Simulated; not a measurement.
# ScIn3: structure types compared, part 2 of 3

2 trial structures of ScIn3 are relaxed, then compared.

DFT PBE, scalar-relativistic, plane waves, PAW.

**4. The relaxation (candidate A)**

Contents of input.yaml:

```yaml
crystal:
  lattice:
    - [4.5579172405, 0.0, 0.0]
    - [0.0, 4.5579172405, 0.0]
    - [0.0, 0.0, 4.5579172405]
  atoms:
    - { symbol: Sc, position: [0.0, 0.0, 0.0] }
    - { symbol: In, position: [0.0, 0.5, 0.5] }
    - { symbol: In, position: [0.5, 0.0, 0.5] }
    - { symbol: In, position: [0.5, 0.5, 0.0] }
basis:
  ecutwfc: 420
kpoints:
  mp_grid: { grid: [10, 10, 10] }
hamiltonian:
  xc: pbe
scf:
  occupations: { method: gaussian, width: 0.1 }
output:
  forces: true
  stress: true
  eigenvalues: true
relax:
  adjacent_minimum: "off"
  f_tol: 0.01
  max_steps: 80
  cell: { stress_tol: 0.05 }
```

On the command line:

```bash
$ dft run input.yaml --threads 1 --pin off --max-ram 2560MiB --backend cpu --events-out ev --progress --plain --runs-dir out
```

Standard output:

```text
Warning: RAYON_NUM_THREADS=1 ignored (pool sized by the plan → 1); use --threads N
Engine: dft, x86_64-unknown-linux-gnu
Pseudopotentials: kind: paw
Pseudopotential: Sc, paw, valence charge 11, recommended cutoff 420 eV (normal), Sc.paw
Pseudopotential: In, paw, valence charge 13, recommended cutoff 420 eV (normal), In.paw
Functional definition: PBE
  parameter kappa = 0.804
  parameter beta = 0.06672455060314922
  exchange = pbe_x(kappa = kappa, mu = beta*pi^2/3)
  correlation = pbe_c(beta = beta)
Crystal: 4 atoms, lattice volume = 94.689 Å³
Basis set: ecut = 420 eV, 1863 PW (Γ), exchange–correlation on 64×64×64 points (8 copies of the dense FFT grid, shifted against one another)
Bands: 30, of which v1, the nominal top of the filled ones, is band 25 counted from 1 (24 counted from 0)
Symmetry: 48 space group operations
Space group: Pm-3m (ITA 221), of the structure as read, at distance tolerance 4.6e-5 Å
k-points: 56 of 1000
Non-local potential: Sc, projectors of the file, l = 0: 3, l = 1: 2, l = 2: 3, l = 3: 1
Non-local potential: In, projectors of the file, l = 0: 2, l = 1: 2, l = 2: 2, l = 3: 2
PAW form: soft (Blöchl's): semilocal exchange-correlation on the pseudo side does not see the compensation charge
PAW one-centre angular grid: Sc, 590 points (default); XC on 64 Gauss nodes
PAW one-centre angular grid: In, 590 points (default); XC on 64 Gauss nodes
Initial density: superposition of atomic densities (neutral atoms: chi_scale 0, normalization atom), corrected by the library's trained network
Initial wavefunctions: pseudopotential atomic-orbital guess
Functional: x = pbe(κ = 0.804, μ = 0.2195149727645171), c = pbe(β = 0.06672455060314922)
SCF iter   1: F=—  HF=-18930.578412 eV  |F-HF|=—  |Δ(HF+E_count)|=         —  Δρ=2.16e-3  dr2=1.43e-2  ethr=1.77e-3  ⟨swp⟩=6.0  Hψ=7333  notcnv=0
preconditioner: auto → Kerker (q_TF=auto, 2.453 Å⁻¹)  [metal: Δε(μ)=0.083 eV  Ē_g=12.902 eV  σ=0.100 eV  W_gap=0.42  n_scr=26 (ndim 8)  ℏωp=24.7 eV  f_vac=0.000  D(μ)=2.18/eV (n_scr^D=18)]
SCF iter   2: F=—  HF=-18930.576594 eV  |F-HF|=—  |Δ(HF+E_count)|=   1.82e-3  Δρ=1.33e-3  dr2=4.33e-3  ethr=2.85e-5  ⟨swp⟩=1.2  Hψ=2151  notcnv=0
SCF iter   3: F=—  HF=-18930.575703 eV  |F-HF|=—  |Δ(HF+E_count)|=   8.91e-4  Δρ=6.71e-4  dr2=1.30e-3  ethr=8.66e-6  ⟨swp⟩=2.1  Hψ=2005  notcnv=0
SCF iter   4: F=—  HF=-18930.575419 eV  |F-HF|=—  |Δ(HF+E_count)|=   2.84e-4  Δρ=1.30e-4  dr2=1.90e-5  ethr=2.60e-6  ⟨swp⟩=2.0  Hψ=1994  notcnv=0
SCF iter   5: F=—  HF=-18930.575349 eV  |F-HF|=—  |Δ(HF+E_count)|=   6.91e-5  Δρ=3.52e-5  dr2=9.77e-7  ethr=3.81e-8  ⟨swp⟩=2.1  Hψ=2125  notcnv=0
SCF iter   6: F=—  HF=-18930.575350 eV  |F-HF|=—  |Δ(HF+E_count)|=   4.54e-7  Δρ=1.04e-5  dr2=1.11e-7  ethr=2.00e-10  ⟨swp⟩=6.6  Hψ=7078  notcnv=0
SCF iter   7: F=-18930.575350 eV  HF=-18930.575350 eV  |F-HF|=1.79e-9  |Δ(HF+E_count)|=   1.34e-8  Δρ=3.14e-6  dr2=8.61e-9  ethr=2.00e-10  ⟨swp⟩=4.0  Hψ=4829  notcnv=0
SCF 1 converged in 7 iterations: F = -18930.575350 eV  dr2 = 8.61e-9
relax step   1: F+E_penalty+E_count = -18930.57534996 eV  Δ(F+E_penalty+E_count) = +0.000e0 eV  max|allowed force component| = 4.066e-29 eV/Å  Δτ_max = 0.0000 Å  P = -0.763 GPa  Ω = 94.689 Å³  (7 SCF iters, dr2 threshold 1.00e-7 eV, accepted)
Crystal: 4 atoms, lattice volume = 92.929 Å³
Basis set: ecut = 420 eV, 1839 PW (Γ), exchange–correlation on 64×64×64 points (8 copies of the dense FFT grid, shifted against one another)
Initial density: handed on by an earlier stage of this run
Initial wavefunctions: those handed on with the density
iter 1 solved again at ethr=1.51e-5 eV; its pass at ethr=3.10e-3 eV (dr2=7.56e-3 eV) is discarded
SCF iter   1: F=—  HF=-18930.580105 eV  |F-HF|=—  |Δ(HF+E_count)|=         —  Δρ=1.66e-3  dr2=7.80e-3  ethr=1.51e-5  ⟨swp⟩=2.0  Hψ=8344  notcnv=0
preconditioner: auto → Kerker (q_TF=auto, 2.461 Å⁻¹)  [metal: Δε(μ)=0.074 eV  Ē_g=12.954 eV  σ=0.100 eV  W_gap=0.36  n_scr=26 (ndim 8)  ℏωp=25.0 eV  f_vac=0.000  D(μ)=2.13/eV (n_scr^D=18)]
SCF iter   2: F=—  HF=-18930.578850 eV  |F-HF|=—  |Δ(HF+E_count)|=   1.26e-3  Δρ=5.90e-4  dr2=7.38e-4  ethr=1.51e-5  ⟨swp⟩=2.0  Hψ=1832  notcnv=0
SCF iter   3: F=—  HF=-18930.578701 eV  |F-HF|=—  |Δ(HF+E_count)|=   1.49e-4  Δρ=3.23e-4  dr2=2.16e-4  ethr=1.48e-6  ⟨swp⟩=1.7  Hψ=1742  notcnv=0
SCF iter   4: F=—  HF=-18930.578574 eV  |F-HF|=—  |Δ(HF+E_count)|=   1.27e-4  Δρ=5.54e-5  dr2=5.03e-6  ethr=4.33e-7  ⟨swp⟩=2.0  Hψ=3031  notcnv=0
SCF iter   5: F=-18930.578573 eV  HF=-18930.578573 eV  |F-HF|=1.47e-7  |Δ(HF+E_count)|=   9.31e-7  Δρ=1.43e-5  dr2=3.79e-7  ethr=8.00e-10  ⟨swp⟩=3.3  Hψ=6569  notcnv=0
SCF 2 converged in 5 iterations: F = -18930.578573 eV  dr2 = 3.79e-7
relax step   2: F+E_penalty+E_count = -18930.57857269 eV  Δ(F+E_penalty+E_count) = -3.223e-3 eV  max|allowed force component| = 2.551e-29 eV/Å  Δτ_max = 0.0000 Å  P = +0.280 GPa  Ω = 92.929 Å³  energy of the carried Pulay correction = +4.718e-4 eV  (5 SCF iters, dr2 threshold 4.00e-7 eV, accepted)
Crystal: 4 atoms, lattice volume = 93.395 Å³
iter 1 solved again at ethr=1.08e-6 eV; its pass at ethr=3.10e-3 eV (dr2=5.42e-4 eV) is discarded
SCF iter   1: F=—  HF=-18930.579016 eV  |F-HF|=—  |Δ(HF+E_count)|=         —  Δρ=4.45e-4  dr2=5.60e-4  ethr=1.08e-6  ⟨swp⟩=2.0  Hψ=8192  notcnv=0
preconditioner: auto → Kerker (q_TF=auto, 2.458 Å⁻¹)  [metal: Δε(μ)=0.085 eV  Ē_g=13.000 eV  σ=0.100 eV  W_gap=0.42  n_scr=26 (ndim 8)  ℏωp=24.9 eV  f_vac=0.000  D(μ)=2.16/eV (n_scr^D=18)]
SCF iter   2: F=—  HF=-18930.578926 eV  |F-HF|=—  |Δ(HF+E_count)|=   9.00e-5  Δρ=1.60e-4  dr2=5.28e-5  ethr=1.08e-6  ⟨swp⟩=2.0  Hψ=1832  notcnv=0
SCF iter   3: F=—  HF=-18930.578848 eV  |F-HF|=—  |Δ(HF+E_count)|=   7.83e-5  Δρ=8.69e-5  dr2=1.45e-5  ethr=1.06e-7  ⟨swp⟩=1.8  Hψ=1760  notcnv=0
SCF iter   4: F=—  HF=-18930.578843 eV  |F-HF|=—  |Δ(HF+E_count)|=   4.27e-6  Δρ=1.45e-5  dr2=3.44e-7  ethr=2.89e-8  ⟨swp⟩=2.0  Hψ=3030  notcnv=0
SCF iter   5: F=-18930.578843 eV  HF=-18930.578843 eV  |F-HF|=8.49e-9  |Δ(HF+E_count)|=   6.37e-8  Δρ=3.74e-6  dr2=2.46e-8  ethr=3.93e-10  ⟨swp⟩=5.1  Hψ=6178  notcnv=0
SCF 3 converged in 5 iterations: F = -18930.578843 eV  dr2 = 2.46e-8
relax step   3: F+E_penalty+E_count = -18930.57884330 eV  Δ(F+E_penalty+E_count) = -2.706e-4 eV  max|allowed force component| = 1.492e-29 eV/Å  Δτ_max = 0.0000 Å  P = -0.007 GPa  Ω = 93.395 Å³  energy of the carried Pulay correction = +3.452e-4 eV  (5 SCF iters, dr2 threshold 1.97e-7 eV, accepted)
Initial wavefunctions: pseudopotential atomic-orbital guess (no wavefunctions were taken with the density)
iter 1 solved again at ethr=1.67e-8 eV; its pass at ethr=3.10e-3 eV (dr2=8.35e-6 eV) is discarded
SCF iter   1: F=—  HF=-18930.578576 eV  |F-HF|=—  |Δ(HF+E_count)|=         —  Δρ=2.50e-5  dr2=1.20e-7  ethr=1.67e-8  ⟨swp⟩=3.2  Hψ=11622  notcnv=0
preconditioner: auto → Kerker (q_TF=auto, 2.458 Å⁻¹)  [metal: Δε(μ)=0.083 eV  Ē_g=12.987 eV  σ=0.100 eV  W_gap=0.41  n_scr=26 (ndim 8)  ℏωp=24.9 eV  f_vac=0.000  D(μ)=2.16/eV (n_scr^D=18)]
SCF iter   2: F=—  HF=-18930.578507 eV  |F-HF|=—  |Δ(HF+E_count)|=   6.86e-5  Δρ=1.28e-5  dr2=3.76e-8  ethr=2.39e-10  ⟨swp⟩=2.0  Hψ=2682  notcnv=0
SCF iter   3: F=—  HF=-18930.578507 eV  |F-HF|=—  |Δ(HF+E_count)|=   2.02e-8  Δρ=2.58e-6  dr2=5.01e-9  ethr=7.52e-11  ⟨swp⟩=3.0  Hψ=3142  notcnv=0
SCF iter   4: F=—  HF=-18930.578507 eV  |F-HF|=—  |Δ(HF+E_count)|=  2.33e-10  Δρ=5.00e-7  dr2=4.86e-10  ethr=1.00e-11  ⟨swp⟩=2.3  Hψ=2308  notcnv=0
SCF iter   5: F=-18930.578507 eV  HF=-18930.578507 eV  |F-HF|=1.46e-11  |Δ(HF+E_count)|=  2.91e-11  Δρ=8.76e-8  dr2=1.34e-11  ethr=1.00e-12  ⟨swp⟩=3.0  Hψ=6473  notcnv=0
SCF 4 converged in 5 iterations: F = -18930.578507 eV  dr2 = 1.34e-11
relax step   4: F+E_penalty+E_count = -18930.57850738 eV  Δ(F+E_penalty+E_count) = +3.359e-4 eV  max|allowed force component| = 8.875e-30 eV/Å  Δτ_max = 0.0000 Å  P = -0.006 GPa  Ω = 93.395 Å³  stress off target by 6.50e-3 GPa  SCF on the basis re-selected at this cell (its energy is not comparable with the rows above)  (5 SCF iters)
basis re-selected at this cell: Δ(F+E_penalty+E_count) = +3.359e-4 eV, ΔP = +0.000 GPa vs the last step (what re-selecting the basis moved, of the pressure what is left beyond the Pulay correction that the steps carried, after the strain that the cell walked since its last selection, with what the two solves' SCF thresholds leave and, on support functions, any second-order correction that the steps lacked; it is no measure of the basis error at this ecutwfc). This SCF's stress stands 6.50e-3 GPa from its target on what of the cell is left free (relax.cell.stress_tol is 5.00e-2 GPa) and its largest allowed force component is 8.87e-30 eV/Å (relax.f_tol is 1.00e-2 eV/Å): within both
SCF converged after 5 iterations
Free energy (F): -18930.578507 eV
Harris-Foulkes:  -18930.578507 eV  (|F-HF|=1.46e-11)
Internal energy: -18930.567706 eV  (E = F + TS)
E sigma→0 (E₀):  -18930.573106 eV
Entropy (-TS):   -0.010802 eV (-2.700 meV/atom)
Fermi energy:    11.560820 eV
--- Per-component energies (eV) ---
  E_band       = -176.506430
  E_kinetic    = 990.093600
  E_local      = -3852.907479  (includes V_loc(G=0)·N_el)
  E_nonlocal   = 1181.932216
  E_hartree    = 1477.833339
  E_xc         = -752.837693
  E_vxc        = -430.407779  (∫ρ·V_xc dr)
  E_paw        = -13416.654460  (= ΣΔE_a)
  E_vpaw       = -1020.883670  (= ΣTr[D̂ρ^β])
  E_aug_tail   = 0.000088  (compensation charges beyond the density's cutoff)
  E_ewald      = -4558.027317
  E_smearing   = -0.010802  (= −TS)
  E_closure    = 0.000000  (closes the sum)
  Σ components = -18930.578507   (vs F -18930.578507, Δ=0.00e0)
--- Forces (eV/Å), atoms counted from 1 ---
  atom   1  Sc     0.00000000    -0.00000000     0.00000000
  atom   2  In    -0.00000000     0.00000000     0.00000000
  atom   3  In     0.00000000    -0.00000000    -0.00000000
  atom   4  In    -0.00000000    -0.00000000     0.00000000
  max |Σ_I F_I| component: 6.57e-30 eV/Å
--- Stress (GPa, compression-positive) ---
       -0.006499       0.000000       0.000000
        0.000000      -0.006499       0.000000
        0.000000       0.000000      -0.006499
  P = ⅓ Tr σ = -0.0065 GPa (-0.065 kbar)
--- Band table (eV; the first three rows and the last of 56) ---
  k-point 0: bands = ["-38.4608", "-17.0997", "-17.0997", "-17.0997", "-3.4193", "-3.4015", "-3.4015", "-3.4015", "-3.1824", "-3.1824", "-3.0011", "-3.0011", "-3.0011", "-2.9182", "-2.9182", "-2.7434", "-2.7217", "-2.7217", "-2.7217", "1.9375", "8.9650", "8.9650", "9.6889", "9.6889", "9.6889", "12.8267", "12.8267", "12.8267", "13.8755", "14.1508"]
  k-point 1: bands = ["-38.4607", "-17.1005", "-17.0997", "-17.0997", "-3.4077", "-3.3984", "-3.3874", "-3.3874", "-3.1794", "-3.1720", "-3.0041", "-3.0009", "-3.0009", "-2.9270", "-2.9180", "-2.7515", "-2.7398", "-2.7398", "-2.7217", "2.0154", "8.1139", "9.0262", "9.7366", "9.7366", "10.3910", "12.7787", "12.7787", "12.8281", "13.7408", "14.0354"]
  k-point 2: bands = ["-38.4607", "-17.1026", "-17.0997", "-17.0997", "-3.3901", "-3.3749", "-3.3462", "-3.3462", "-3.1714", "-3.1425", "-3.0124", "-3.0007", "-3.0007", "-2.9528", "-2.9174", "-2.7911", "-2.7911", "-2.7747", "-2.7216", "2.2484", "6.9726", "9.2110", "9.8642", "9.8642", "11.1467", "12.6853", "12.6853", "12.8316", "12.9267", "14.0913"]
  k-point 55: bands = ["-38.4602", "-17.1052", "-17.1052", "-17.1052", "-3.2764", "-3.2764", "-3.2764", "-3.2583", "-3.1789", "-3.1789", "-3.1789", "-2.9888", "-2.9888", "-2.9888", "-2.9391", "-2.9391", "-2.7539", "-2.7539", "-2.7539", "6.7347", "6.7347", "6.7347", "7.6302", "8.6811", "8.6811", "8.6811", "12.7289", "13.3058", "13.3058", "14.1292"]
--- Relaxed structure (3 steps of the walk, 3 accepted, 1 SCFs on fresh bases) ---
  F+E_penalty+E_count = -18930.57850738 eV   max|allowed force component| = 8.875e-30 eV/Å   (the final SCF, on the basis selected at the relaxed cell)
  cell:  # Å, volume = 93.3954 Å³
    - [4.537066565903729, 6.118839927480282e-34, -1.925929944387236e-34]
    - [-4.794763090714055e-34, 4.537066565903729, 3.2098832406453924e-35]
    - [-2.567906592516314e-34, 3.2098832406453924e-35, 4.537066565903729]
  atoms:
    - { symbol: Sc, position: [7.152472267255614e-37, 5.501901744744295e-38, 4.1264263093788704e-38] }
    - { symbol: In, position: [-6.602282093252041e-37, 0.5, 0.5] }
    - { symbol: In, position: [0.5, -2.20076069785762e-37, 0.5] }
    - { symbol: In, position: [0.5, 0.5, -1.3754754368867057e-38] }
```

It took 31 s on 1 thread of Intel Xeon at 2.80GHz (Skylake/Cascade Lake), shared host; peak memory 0.5 GiB.

Step by step:

| step | E - E(step 1) (eV/cell) | largest force component (eV/Å) | pressure (GPa) | volume (Å³) |
| --- | --- | --- | --- | --- |
| 1 | 0.0000 | 0.0000 | -0.76 | 94.69 |
| 2 | -0.0032 | 0.0000 | 0.28 | 92.93 |
| 3 | -0.0035 | 0.0000 | -0.01 | 93.40 |
| 4 | -0.0032 | 0.0000 | -0.01 | 93.40 |

Step 1 is the start. Step 4 repeats the geometry before it on a plane-wave basis chosen anew for that cell, so its energy need not be comparable with the rows above.

|  | before | after | change |
| --- | --- | --- | --- |
| a (Å) | 4.558 | 4.537 | -0.5 % |
| b (Å) | 4.558 | 4.537 | -0.5 % |
| c (Å) | 4.558 | 4.537 | -0.5 % |
| volume (Å³/atom) | 23.67 | 23.35 | -1.4 % |
| shortest distance (Å) | 3.223 | 3.208 | -0.5 % |
| space group (0.01 Å) | Pm-3m | Pm-3m | same |

Forces and stress were held to the start's 48 operations: a distortion of lower symmetry was not tested.

**5. Variant: ecutwfc 600 eV, dispersion d4, n_extra_bands 8**

Contents of input.yaml:

```yaml
crystal:
  lattice:
    - [4.5370665659, 0.0, 0.0]
    - [0.0, 4.5370665659, 0.0]
    - [0.0, 0.0, 4.5370665659]
  atoms:
    - { symbol: Sc, position: [0.0, 0.0, 0.0] }
    - { symbol: In, position: [0.0, 0.5, 0.5] }
    - { symbol: In, position: [0.5, 0.0, 0.5] }
    - { symbol: In, position: [0.5, 0.5, 0.0] }
basis:
  ecutwfc: "600 eV"
kpoints:
  mp_grid: { grid: [10, 10, 10] }
hamiltonian:
  xc: pbe
  dispersion: d4
scf:
  occupations: { method: gaussian, width: 0.1 }
  n_extra_bands: 8
output:
  forces: true
  eigenvalues: true
  stress: true
```

On the command line:

```bash
$ dft run input.yaml --threads 1 --pin off --max-ram 2560MiB --backend cpu --events-out ev --progress --plain --runs-dir out
```

Standard output, shortened:

```text
Warning: RAYON_NUM_THREADS=1 ignored (pool sized by the plan → 1); use --threads N
scf.n_extra_bands = 8 over 25 filled bands (N_el = 50.0): the run solves 33 bands
[...]
[... 4 set-up lines as earlier in the session ...]
[...]
Crystal: 4 atoms, lattice volume = 93.395 Å³
[...]
--- Forces (eV/Å), atoms counted from 1 ---
  atom   1  Sc    -0.00000000     0.00000000     0.00000000
  atom   2  In     0.00000000    -0.00000000    -0.00000000
  atom   3  In     0.00000000    -0.00000000     0.00000000
  atom   4  In     0.00000000     0.00000000     0.00000000
[...]
--- Stress (GPa, compression-positive) ---
       -2.466764      -0.000000      -0.000000
       -0.000000      -2.466764       0.000000
       -0.000000       0.000000      -2.466764
  P = ⅓ Tr σ = -2.4668 GPa (-24.668 kbar)
--- Band table (eV; the first three rows and the last of 56) ---
[...]
```

It took 12 s on 1 thread of Intel Xeon at 2.80GHz (Skylake/Cascade Lake), shared host; peak memory 0.58 GiB.

| run | ending | energy change | pressure (GPa) | gap (eV) | force (eV/Å) | cycles | time |
| --- | --- | --- | --- | --- | --- | --- | --- |
| step 4 | converged | 0 | 0.0 | 0.00 | 0.00 | - | 31 s |
| variant | converged | -368.4 meV/atom (offset of the dispersion model) | -2.5 | 0.00 | 0.00 | 6 | 12 s |

Changing the cutoff, dispersion term and band count moves the energy by -368.4 meV/atom, and the pressure goes from 0.0 to -2.5 GPa.

**6. Candidate B: BiF3 (D0_3) type (Fm-3m, No. 225)**

It takes space group Fm-3m (No. 225, cubic). The conventional cell has a = 7.241 Å, b = 7.241 Å, c = 7.241 Å, α = 90.00°, β = 90.00°, γ = 90.00°. Sc (site symmetry m-3m) has 8 In at 3.14 Å as nearest neighbours. In (site symmetry m-3m) is surrounded by 8 In at 3.14 Å. In (site symmetry -43m) is surrounded by 4 Sc at 3.14 Å and 4 In at 3.14 Å.

```
CELL_PARAMETERS angstrom
0.00000 3.62056 3.62056
3.62056 0.00000 3.62056
3.62056 3.62056 0.00000
ATOMIC_POSITIONS crystal
Sc 0.00000 0.00000 0.00000
In 0.50000 0.50000 0.50000
In 0.25000 0.25000 0.25000
In 0.75000 0.75000 0.75000
```

**7. Quick check of gap, pressure and forces (candidate B)**

Contents of input.yaml:

```yaml
crystal:
  lattice:
    - [0.0, 3.6205603503, 3.6205603503]
    - [3.6205603503, 0.0, 3.6205603503]
    - [3.6205603503, 3.6205603503, 0.0]
  atoms:
    - { symbol: Sc, position: [0.0, 0.0, 0.0] }
    - { symbol: In, position: [0.5, 0.5, 0.5] }
    - { symbol: In, position: [0.25, 0.25, 0.25] }
    - { symbol: In, position: [0.75, 0.75, 0.75] }
basis:
  ecutwfc: 420
kpoints:
  mp_grid: { grid: [4, 4, 4] }
hamiltonian:
  xc: pbe
scf:
  occupations: { method: gaussian, width: 0.1 }
  lower_state_search: "off"
output:
  forces: true
  stress: true
  eigenvalues: true
```

On the command line:

```bash
$ dft run input.yaml --threads 1 --pin off --max-ram 2560MiB --backend cpu --events-out ev --progress --plain --runs-dir out
```

Standard output, shortened:

```text
[...]
SCF converged after 6 iterations
Free energy (F): -18929.453465 eV
[...]
E sigma→0 (E₀):  -18929.440149 eV
Entropy (-TS):   -0.026632 eV (-6.658 meV/atom)
Fermi energy:    11.729558 eV
[...]
--- Forces (eV/Å), atoms counted from 1 ---
  atom   1  Sc    -0.00000000     0.00000000     0.00000000
  atom   2  In     0.00000000    -0.00000000    -0.00000000
  atom   3  In    -0.00000000    -0.00000000    -0.00000000
  atom   4  In    -0.00000000     0.00000000    -0.00000000
[...]
--- Stress (GPa, compression-positive) ---
        2.443665      -0.000000       0.000000
        0.000000       2.443665       0.000000
        0.000000       0.000000       2.443665
  P = ⅓ Tr σ = 2.4437 GPa (24.437 kbar)
--- Band table (eV; the first three rows and the last of 8) ---
[...]
```

Wall time 1.4 s (1 thread of Intel Xeon at 2.80GHz (Skylake/Cascade Lake), shared host); peak memory 0.41 GiB.

From the probe: pressure 2.4 GPa, largest force 0.00 eV/Å, gap on this mesh none (metal). By this gap the next run takes a mesh of 12×12×12.

[end of part 2 of 3]
